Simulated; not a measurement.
# LuBe: what a guessed cell relaxes into

Where does this trial cell of LuBe go when cell and atoms are let free?

Method: DFT PBE, scalar-relativistic, plane waves, PAW.

### 1 Starting point

Symmetry: Pm-3m, No. 221, cubic system. Conventional cell: a = 3.140 Å, b = 3.140 Å, c = 3.140 Å, α = 90.00°, β = 90.00°, γ = 90.00°. Lu (site symmetry m-3m) is surrounded by 8 Be at 2.72 Å. Around Be (site symmetry m-3m) lie 8 Lu at 2.72 Å.

As a file:

```xyz
2
Lattice="3.1404 0.0000 0.0000 0.0000 3.1404 0.0000 0.0000 0.0000 3.1404" Properties=species:S:1:pos:R:3 pbc="T T T"
Lu    0.0000    0.0000    0.0000
Be    1.5702    1.5702    1.5702
```

The cell is invented: species swapped into a database cell of MgNi (Pm-3m, No. 221), with Lu on the Mg sites and Be on the Ni sites. The dimensions are guesses.

### 2 The guess as it stands, on a coarse mesh

The input, input.yaml:

```yaml
crystal:
  lattice:
    - [3.14037846, 0.0, 0.0]
    - [0.0, 3.14037846, 0.0]
    - [0.0, 0.0, 3.14037846]
  atoms:
    - { symbol: Lu, position: [0.0, 0.0, 0.0] }
    - { symbol: Be, position: [0.5, 0.5, 0.5] }
basis:
  ecutwfc: 420
kpoints:
  mp_grid: { grid: [6, 6, 6] }
hamiltonian:
  xc: pbe
scf:
  occupations: { method: gaussian, width: 0.1 }
  lower_state_search: "off"
output:
  forces: true
  stress: true
  eigenvalues: true
```

The run is started by

```
> dft run input.yaml --threads 1 --pin off --max-ram 2048MiB --backend cpu --events-out ev --progress --plain --runs-dir out
```

The log of the run, shortened:

```text
Warning: RAYON_NUM_THREADS=1 ignored (pool sized by the plan → 1); use --threads N
[...]
Pseudopotentials: kind: paw
Pseudopotential: Lu, paw, valence charge 25, recommended cutoff 420 eV (normal), Lu.paw
Pseudopotential: Be, paw, valence charge 2, recommended cutoff 420 eV (normal), Be.paw
Functional definition: PBE
[...]
Crystal: 2 atoms, lattice volume = 30.970 Å³
Basis set: ecut = 420 eV, 619 PW (Γ), exchange–correlation on 48×48×48 points (8 copies of the dense FFT grid, shifted against one another)
Bands: 18, of which v1, the nominal top of the filled ones, is band 14 counted from 1 (13 counted from 0)
Symmetry: 48 space group operations
Space group: Pm-3m (ITA 221), of the structure as read, at distance tolerance 3.1e-5 Å
k-points: 20 of 216
[...]
SCF iter   1: F=—  HF=-14824.842872 eV  |F-HF|=—  |Δ(HF+E_count)|=         —  Δρ=2.99e-3  dr2=3.42e-3  ethr=1.77e-3  ⟨swp⟩=5.4  Hψ=1951  notcnv=0
[...]
SCF iter   8: F=-14824.838996 eV  HF=-14824.838996 eV  |F-HF|=3.31e-10  |Δ(HF+E_count)|=   1.96e-8  Δρ=6.63e-7  dr2=2.17e-10  ethr=2.59e-11  ⟨swp⟩=5.0  Hψ=1457  notcnv=0
[...]
SCF converged after 8 iterations
Free energy (F): -14824.838996 eV
[...]
E sigma→0 (E₀):  -14824.832875 eV
Entropy (-TS):   -0.012243 eV (-6.122 meV/atom)
Fermi energy:    14.873705 eV
[...]
--- Forces (eV/Å), atoms counted from 1 ---
  atom   1  Lu    -0.00000000     0.00000000    -0.00000000
  atom   2  Be     0.00000000     0.00000000     0.00000000
[...]
--- Stress (GPa, compression-positive) ---
       15.349975      -0.000000       0.000000
       -0.000000      15.349975       0.000000
        0.000000       0.000000      15.349975
  P = ⅓ Tr σ = 15.3500 GPa (153.500 kbar)
--- Band table (eV; the first three rows and the last of 20) ---
  k-point 0: bands = ["-40.5156", "-10.9816", "-10.9816", "-10.9816", "7.2200", "10.6461", "10.6461", "10.6461", "10.6621", "10.6621", "10.6621", "10.7098", "14.6361", "14.6361", "19.9417", "19.9417", "19.9417", "21.6940"]
[...]
```

Wall time 0.65 s (1 thread of Intel Xeon 6975P-C (Granite Rapids), shared host); peak memory 0.35 GiB.

The probe gives pressure 15.3 GPa, largest force 0.00 eV/Å, gap on this mesh none (metal). A cheap, loose relaxation comes first.

### 3 Coarse relaxation

Changes to input.yaml since step 2:

```diff
@@ -21 +21,6 @@
   eigenvalues: true
+relax:
+  adjacent_minimum: "off"
+  f_tol: 0.04
+  max_steps: 70
+  cell: { stress_tol: 0.4 }
```

The run is started by

```
> dft run input.yaml --threads 1 --pin off --max-ram 2048MiB --backend cpu --events-out ev --progress --plain --runs-dir out
```

The log of the run:

```text
Warning: RAYON_NUM_THREADS=1 ignored (pool sized by the plan → 1); use --threads N
Engine: dft, x86_64-unknown-linux-gnu
[... 4 set-up lines as earlier in the session ...]
  parameter kappa = 0.804
  parameter beta = 0.06672455060314922
  exchange = pbe_x(kappa = kappa, mu = beta*pi^2/3)
  correlation = pbe_c(beta = beta)
Crystal: 2 atoms, lattice volume = 30.970 Å³
Basis set: ecut = 420 eV, 619 PW (Γ), exchange–correlation on 48×48×48 points (8 copies of the dense FFT grid, shifted against one another)
Bands: 18, of which v1, the nominal top of the filled ones, is band 14 counted from 1 (13 counted from 0)
[... 2 set-up lines as earlier in the session ...]
k-points: 20 of 216
Non-local potential: Lu, projectors of the file, l = 0: 3, l = 1: 2, l = 2: 2, l = 3: 3
Non-local potential: Be, projectors of the file, l = 0: 2, l = 1: 2, l = 2: 1
PAW form: soft (Blöchl's): semilocal exchange-correlation on the pseudo side does not see the compensation charge
PAW one-centre angular grid: Lu, 590 points (default); XC on 64 Gauss nodes
PAW one-centre angular grid: Be, 110 points (default); XC on 64 Gauss nodes
Initial density: superposition of atomic densities (neutral atoms: chi_scale 0, normalization atom), corrected by the library's trained network
Initial wavefunctions: pseudopotential atomic-orbital guess
Functional: x = pbe(κ = 0.804, μ = 0.2195149727645171), c = pbe(β = 0.06672455060314922)
SCF iter   1: F=—  HF=-14824.842872 eV  |F-HF|=—  |Δ(HF+E_count)|=         —  Δρ=2.99e-3  dr2=3.42e-3  ethr=1.77e-3  ⟨swp⟩=5.4  Hψ=1951  notcnv=0
preconditioner: auto → none  [metal: Δε(μ)=0.173 eV  Ē_g=13.173 eV  σ=0.100 eV  W_gap=0.50  n_scr=6 (ndim 8)  ℏωp=33.4 eV  f_vac=0.000  D(μ)=2.46/eV (n_scr^D=26)  sad-step TF]
SCF iter   2: F=—  HF=-14824.840147 eV  |F-HF|=—  |Δ(HF+E_count)|=   2.72e-3  Δρ=2.12e-3  dr2=1.08e-3  ethr=1.27e-5  ⟨swp⟩=3.0  Hψ=933  notcnv=0
SCF iter   3: F=—  HF=-14824.839171 eV  |F-HF|=—  |Δ(HF+E_count)|=   9.76e-4  Δρ=1.21e-3  dr2=2.71e-4  ethr=3.99e-6  ⟨swp⟩=2.1  Hψ=563  notcnv=0
SCF iter   4: F=—  HF=-14824.839062 eV  |F-HF|=—  |Δ(HF+E_count)|=   1.09e-4  Δρ=4.34e-4  dr2=2.86e-5  ethr=1.00e-6  ⟨swp⟩=2.2  Hψ=653  notcnv=0
SCF iter   5: F=—  HF=-14824.838996 eV  |F-HF|=—  |Δ(HF+E_count)|=   6.54e-5  Δρ=6.90e-5  dr2=8.59e-7  ethr=1.06e-7  ⟨swp⟩=2.4  Hψ=668  notcnv=0
SCF iter   6: F=—  HF=-14824.838996 eV  |F-HF|=—  |Δ(HF+E_count)|=   1.14e-7  Δρ=3.89e-5  dr2=2.19e-7  ethr=3.18e-9  ⟨swp⟩=2.0  Hψ=473  notcnv=0
SCF iter   7: F=—  HF=-14824.838996 eV  |F-HF|=—  |Δ(HF+E_count)|=   9.82e-8  Δρ=6.08e-6  dr2=7.00e-9  ethr=3.70e-10  ⟨swp⟩=8.1  Hψ=2111  notcnv=0
SCF iter   8: F=-14824.838996 eV  HF=-14824.838996 eV  |F-HF|=3.31e-10  |Δ(HF+E_count)|=   1.96e-8  Δρ=6.63e-7  dr2=2.17e-10  ethr=2.59e-11  ⟨swp⟩=5.0  Hψ=1457  notcnv=0
SCF 1 converged in 8 iterations: F = -14824.838996 eV  dr2 = 2.17e-10
relax step   1: F+E_penalty+E_count = -14824.83899636 eV  Δ(F+E_penalty+E_count) = +0.000e0 eV  max|allowed force component| = 2.465e-31 eV/Å  Δτ_max = 0.0000 Å  P = +15.350 GPa  Ω = 30.970 Å³  (8 SCF iters, dr2 threshold 1.00e-7 eV, accepted)
Crystal: 2 atoms, lattice volume = 35.724 Å³
Basis set: ecut = 420 eV, 739 PW (Γ), exchange–correlation on 48×48×48 points (8 copies of the dense FFT grid, shifted against one another)
Initial density: handed on by an earlier stage of this run
Initial wavefunctions: those handed on with the density
iter 1 solved again at ethr=1.09e-4 eV; its pass at ethr=3.10e-3 eV (dr2=2.94e-2 eV) is discarded
SCF iter   1: F=—  HF=-14825.087804 eV  |F-HF|=—  |Δ(HF+E_count)|=         —  Δρ=9.35e-3  dr2=3.02e-2  ethr=1.09e-4  ⟨swp⟩=2.5  Hψ=3384  notcnv=0
preconditioner: auto → none  [metal: Δε(μ)=0.063 eV  Ē_g=13.140 eV  σ=0.100 eV  W_gap=0.33  n_scr=6 (ndim 8)  ℏωp=31.1 eV  f_vac=0.000  D(μ)=1.90/eV (n_scr^D=18)]
SCF iter   2: F=—  HF=-14825.081367 eV  |F-HF|=—  |Δ(HF+E_count)|=   6.44e-3  Δρ=3.75e-3  dr2=5.67e-3  ethr=1.09e-4  ⟨swp⟩=3.0  Hψ=1000  notcnv=0
SCF iter   3: F=—  HF=-14825.075686 eV  |F-HF|=—  |Δ(HF+E_count)|=   5.68e-3  Δρ=1.73e-3  dr2=4.99e-4  ethr=2.10e-5  ⟨swp⟩=3.0  Hψ=1131  notcnv=0
SCF iter   4: F=—  HF=-14825.075497 eV  |F-HF|=—  |Δ(HF+E_count)|=   1.89e-4  Δρ=4.82e-4  dr2=3.92e-5  ethr=1.85e-6  ⟨swp⟩=3.2  Hψ=826  notcnv=0
SCF iter   5: F=—  HF=-14825.075457 eV  |F-HF|=—  |Δ(HF+E_count)|=   4.01e-5  Δρ=9.00e-5  dr2=1.15e-6  ethr=1.45e-7  ⟨swp⟩=3.1  Hψ=777  notcnv=0
SCF iter   6: F=-14825.075456 eV  HF=-14825.075456 eV  |F-HF|=1.04e-8  |Δ(HF+E_count)|=   4.00e-7  Δρ=1.29e-5  dr2=1.69e-8  ethr=7.41e-10  ⟨swp⟩=10.6  Hψ=2535  notcnv=0
SCF 2 converged in 6 iterations: F = -14825.075456 eV  dr2 = 1.69e-8
relax step   2: F+E_penalty+E_count = -14825.07545632 eV  Δ(F+E_penalty+E_count) = -2.365e-1 eV  max|allowed force component| = 3.780e-31 eV/Å  Δτ_max = 0.0000 Å  P = +1.805 GPa  Ω = 35.724 Å³  energy of the carried Pulay correction = -1.568e-3 eV  (6 SCF iters, dr2 threshold 2.00e-7 eV, accepted)
Crystal: 2 atoms, lattice volume = 36.469 Å³
iter 1 solved again at ethr=8.16e-7 eV; its pass at ethr=3.10e-3 eV (dr2=2.20e-4 eV) is discarded
SCF iter   1: F=—  HF=-14825.080284 eV  |F-HF|=—  |Δ(HF+E_count)|=         —  Δρ=1.11e-3  dr2=4.36e-4  ethr=8.16e-7  ⟨swp⟩=3.3  Hψ=3009  notcnv=0
eigensolver tolerance schedule calibrated: the retry pair's looser diagonalisation under-reported the residual by θ = 0.49 (0.14/decade); ethr = c·dr2/N_el runs at the constant in force after the calibration composes with the one it found (an armed cap, an earlier calibration), c = 5.2e-2
preconditioner: auto → none  [metal: Δε(μ)=0.039 eV  Ē_g=12.902 eV  σ=0.100 eV  W_gap=0.21  n_scr=6 (ndim 8)  ℏωp=30.7 eV  f_vac=0.000  D(μ)=2.26/eV (n_scr^D=26)]
SCF iter   2: F=—  HF=-14825.080190 eV  |F-HF|=—  |Δ(HF+E_count)|=   9.43e-5  Δρ=4.52e-4  dr2=8.84e-5  ethr=8.16e-7  ⟨swp⟩=3.0  Hψ=875  notcnv=0
SCF iter   3: F=—  HF=-14825.080110 eV  |F-HF|=—  |Δ(HF+E_count)|=   7.99e-5  Δρ=2.24e-4  dr2=8.13e-6  ethr=1.71e-7  ⟨swp⟩=3.0  Hψ=884  notcnv=0
SCF iter   4: F=—  HF=-14825.080052 eV  |F-HF|=—  |Δ(HF+E_count)|=   5.78e-5  Δρ=6.75e-5  dr2=8.24e-7  ethr=1.57e-8  ⟨swp⟩=3.6  Hψ=933  notcnv=0
SCF iter   5: F=-14825.080052 eV  HF=-14825.080052 eV  |F-HF|=3.16e-8  |Δ(HF+E_count)|=   2.11e-7  Δρ=8.85e-6  dr2=1.03e-8  ethr=3.88e-10  ⟨swp⟩=8.9  Hψ=2298  notcnv=0
SCF 3 converged in 5 iterations: F = -14825.080052 eV  dr2 = 1.03e-8
relax step   3: F+E_penalty+E_count = -14825.08005240 eV  Δ(F+E_penalty+E_count) = -4.596e-3 eV  max|allowed force component| = 1.068e-31 eV/Å  Δτ_max = 0.0000 Å  P = +0.291 GPa  Ω = 36.469 Å³  energy of the carried Pulay correction = -1.794e-3 eV  (5 SCF iters, dr2 threshold 2.00e-7 eV, accepted)
Initial wavefunctions: pseudopotential atomic-orbital guess (no wavefunctions were taken with the density)
iter 1 solved again at ethr=6.95e-8 eV; its pass at ethr=3.10e-3 eV (dr2=1.88e-5 eV) is discarded
SCF iter   1: F=—  HF=-14825.082667 eV  |F-HF|=—  |Δ(HF+E_count)|=         —  Δρ=3.03e-4  dr2=3.88e-6  ethr=6.95e-8  ⟨swp⟩=5.5  Hψ=3570  notcnv=0
preconditioner: auto → none  [metal: Δε(μ)=0.035 eV  Ē_g=12.874 eV  σ=0.100 eV  W_gap=0.19  n_scr=6 (ndim 8)  ℏωp=30.7 eV  f_vac=0.000  D(μ)=2.29/eV (n_scr^D=26)]
SCF iter   2: F=—  HF=-14825.082628 eV  |F-HF|=—  |Δ(HF+E_count)|=   3.92e-5  Δρ=1.91e-4  dr2=5.75e-6  ethr=1.44e-8  ⟨swp⟩=3.4  Hψ=869  notcnv=0
SCF iter   3: F=—  HF=-14825.082627 eV  |F-HF|=—  |Δ(HF+E_count)|=   7.77e-7  Δρ=1.20e-4  dr2=6.59e-7  ethr=1.44e-8  ⟨swp⟩=3.0  Hψ=756  notcnv=0
SCF iter   4: F=—  HF=-14825.082630 eV  |F-HF|=—  |Δ(HF+E_count)|=   3.55e-6  Δρ=3.46e-5  dr2=6.11e-8  ethr=2.44e-9  ⟨swp⟩=2.1  Hψ=614  notcnv=0
SCF iter   5: F=—  HF=-14825.082631 eV  |F-HF|=—  |Δ(HF+E_count)|=   3.04e-7  Δρ=6.52e-6  dr2=3.09e-9  ethr=2.26e-10  ⟨swp⟩=2.1  Hψ=639  notcnv=0
SCF iter   6: F=-14825.082631 eV  HF=-14825.082631 eV  |F-HF|=1.46e-11  |Δ(HF+E_count)|=   6.98e-9  Δρ=3.65e-7  dr2=8.04e-12  ethr=4.74e-12  ⟨swp⟩=7.2  Hψ=2076  notcnv=0
SCF 4 converged in 6 iterations: F = -14825.082631 eV  dr2 = 8.04e-12
relax step   4: F+E_penalty+E_count = -14825.08263080 eV  Δ(F+E_penalty+E_count) = -2.578e-3 eV  max|allowed force component| = 1.027e-31 eV/Å  Δτ_max = 0.0000 Å  P = +0.331 GPa  Ω = 36.469 Å³  stress off target by 3.31e-1 GPa  SCF on the basis re-selected at this cell (its energy is not comparable with the rows above)  (6 SCF iters)
basis re-selected at this cell: Δ(F+E_penalty+E_count) = -2.578e-3 eV, ΔP = +0.040 GPa vs the last step (what re-selecting the basis moved, of the pressure what is left beyond the Pulay correction that the steps carried, after the strain that the cell walked since its last selection, with what the two solves' SCF thresholds leave and, on support functions, any second-order correction that the steps lacked; it is no measure of the basis error at this ecutwfc). This SCF's stress stands 3.31e-1 GPa from its target on what of the cell is left free (relax.cell.stress_tol is 4.00e-1 GPa) and its largest allowed force component is 1.03e-31 eV/Å (relax.f_tol is 4.00e-2 eV/Å): within both
SCF converged after 6 iterations
Free energy (F): -14825.082631 eV
Harris-Foulkes:  -14825.082631 eV  (|F-HF|=1.46e-11)
Internal energy: -14825.071195 eV  (E = F + TS)
E sigma→0 (E₀):  -14825.076913 eV
Entropy (-TS):   -0.011435 eV (-5.718 meV/atom)
Fermi energy:    12.429169 eV
--- Per-component energies (eV) ---
  E_band       = -11.849707
  E_kinetic    = 437.874018
  E_local      = -7144.163337  (includes V_loc(G=0)·N_el)
  E_nonlocal   = 580.133106
  E_hartree    = 3020.866110
  E_xc         = -237.413451
  E_vxc        = -278.391836  (∫ρ·V_xc dr)
  E_paw        = -7433.593587  (= ΣΔE_a)
  E_vpaw       = 350.966033  (= ΣTr[D̂ρ^β])
  E_aug_tail   = 0.000031  (compensation charges beyond the density's cutoff)
  E_ewald      = -4048.774084
  E_smearing   = -0.011435  (= −TS)
  E_closure    = 0.000000  (closes the sum)
  Σ components = -14825.082631   (vs F -14825.082631, Δ=0.00e0)
--- Forces (eV/Å), atoms counted from 1 ---
  atom   1  Lu    -0.00000000    -0.00000000    -0.00000000
  atom   2  Be     0.00000000    -0.00000000     0.00000000
  max |Σ_I F_I| component: 1.31e-31 eV/Å
--- Stress (GPa, compression-positive) ---
        0.331121       0.000000       0.000000
        0.000000       0.331121      -0.000000
        0.000000      -0.000000       0.331121
  P = ⅓ Tr σ = 0.3311 GPa (3.311 kbar)
--- Band table (eV; the first three rows and the last of 20) ---
  k-point 0: bands = ["-43.4052", "-13.9339", "-13.9339", "-13.9339", "5.2401", "7.8059", "7.8059", "7.8059", "7.8164", "7.8164", "7.8164", "7.8491", "12.4135", "12.4135", "16.8213", "16.8213", "16.8213", "18.3056"]
  k-point 1: bands = ["-43.4009", "-14.0399", "-13.9243", "-13.9243", "5.7026", "7.7967", "7.7973", "7.8102", "7.8102", "7.8266", "7.8266", "7.8457", "12.1352", "12.6247", "15.7434", "15.7434", "16.7291", "18.4026"]
  k-point 2: bands = ["-43.3921", "-14.2455", "-13.9051", "-13.9051", "6.9235", "7.7674", "7.7793", "7.8145", "7.8145", "7.8388", "7.8533", "7.8533", "10.7645", "13.1129", "14.6095", "14.6095", "18.0596", "18.6069"]
  k-point 19: bands = ["-43.3537", "-14.2341", "-14.2341", "-14.2341", "7.7484", "7.8033", "7.8033", "7.8033", "7.8546", "7.8546", "7.8546", "10.2642", "10.2642", "10.2642", "14.2783", "18.3960", "18.3960", "18.3960"]
--- Relaxed structure (3 steps of the walk, 3 accepted, 1 SCFs on fresh bases) ---
  F+E_penalty+E_count = -14825.08263080 eV   max|allowed force component| = 1.027e-31 eV/Å   (the final SCF, on the basis selected at the relaxed cell)
  cell:  # Å, volume = 36.4694 Å³
    - [3.3162176693733527, -1.79753461476142e-33, -7.703719777548943e-34]
    - [-2.311115933264683e-33, 3.3162176693733527, 0.0]
    - [-7.703719777548943e-34, 0.0, 3.3162176693733527]
  atoms:
    - { symbol: Lu, position: [-1.635412180553744e-34, -1.2457241219061793e-35, -1.5331989192691337e-35] }
    - { symbol: Be, position: [0.5, 0.5, 0.5] }
```

Run time: 2.6 s. Hardware: 1 thread of Intel Xeon 6975P-C (Granite Rapids), shared host; peak memory 0.36 GiB.

Relaxation path:

```csv
step,E - E(step 1) (eV/cell),largest force component (eV/Å),pressure (GPa),volume (Å³)
1,0.0000,0.0000,15.35,30.97
2,-0.2365,0.0000,1.81,35.72
3,-0.2411,0.0000,0.29,36.47
4,-0.2436,0.0000,0.33,36.47
```

Step 1 is the start. Step 4 repeats the geometry before it on a plane-wave basis chosen anew for that cell, so its energy need not be comparable with the rows above.

|  | before | after | change |
| --- | --- | --- | --- |
| a (Å) | 3.140 | 3.316 | +5.6 % |
| b (Å) | 3.140 | 3.316 | +5.6 % |
| c (Å) | 3.140 | 3.316 | +5.6 % |
| volume (Å³/atom) | 15.49 | 18.23 | +17.8 % |
| shortest distance (Å) | 2.720 | 2.872 | +5.6 % |
| space group (0.01 Å) | Pm-3m | Pm-3m | same |

The run keeps the 48 symmetry operations of the start, so it could not have lowered the symmetry.

(Continued in part 2 of 2.)
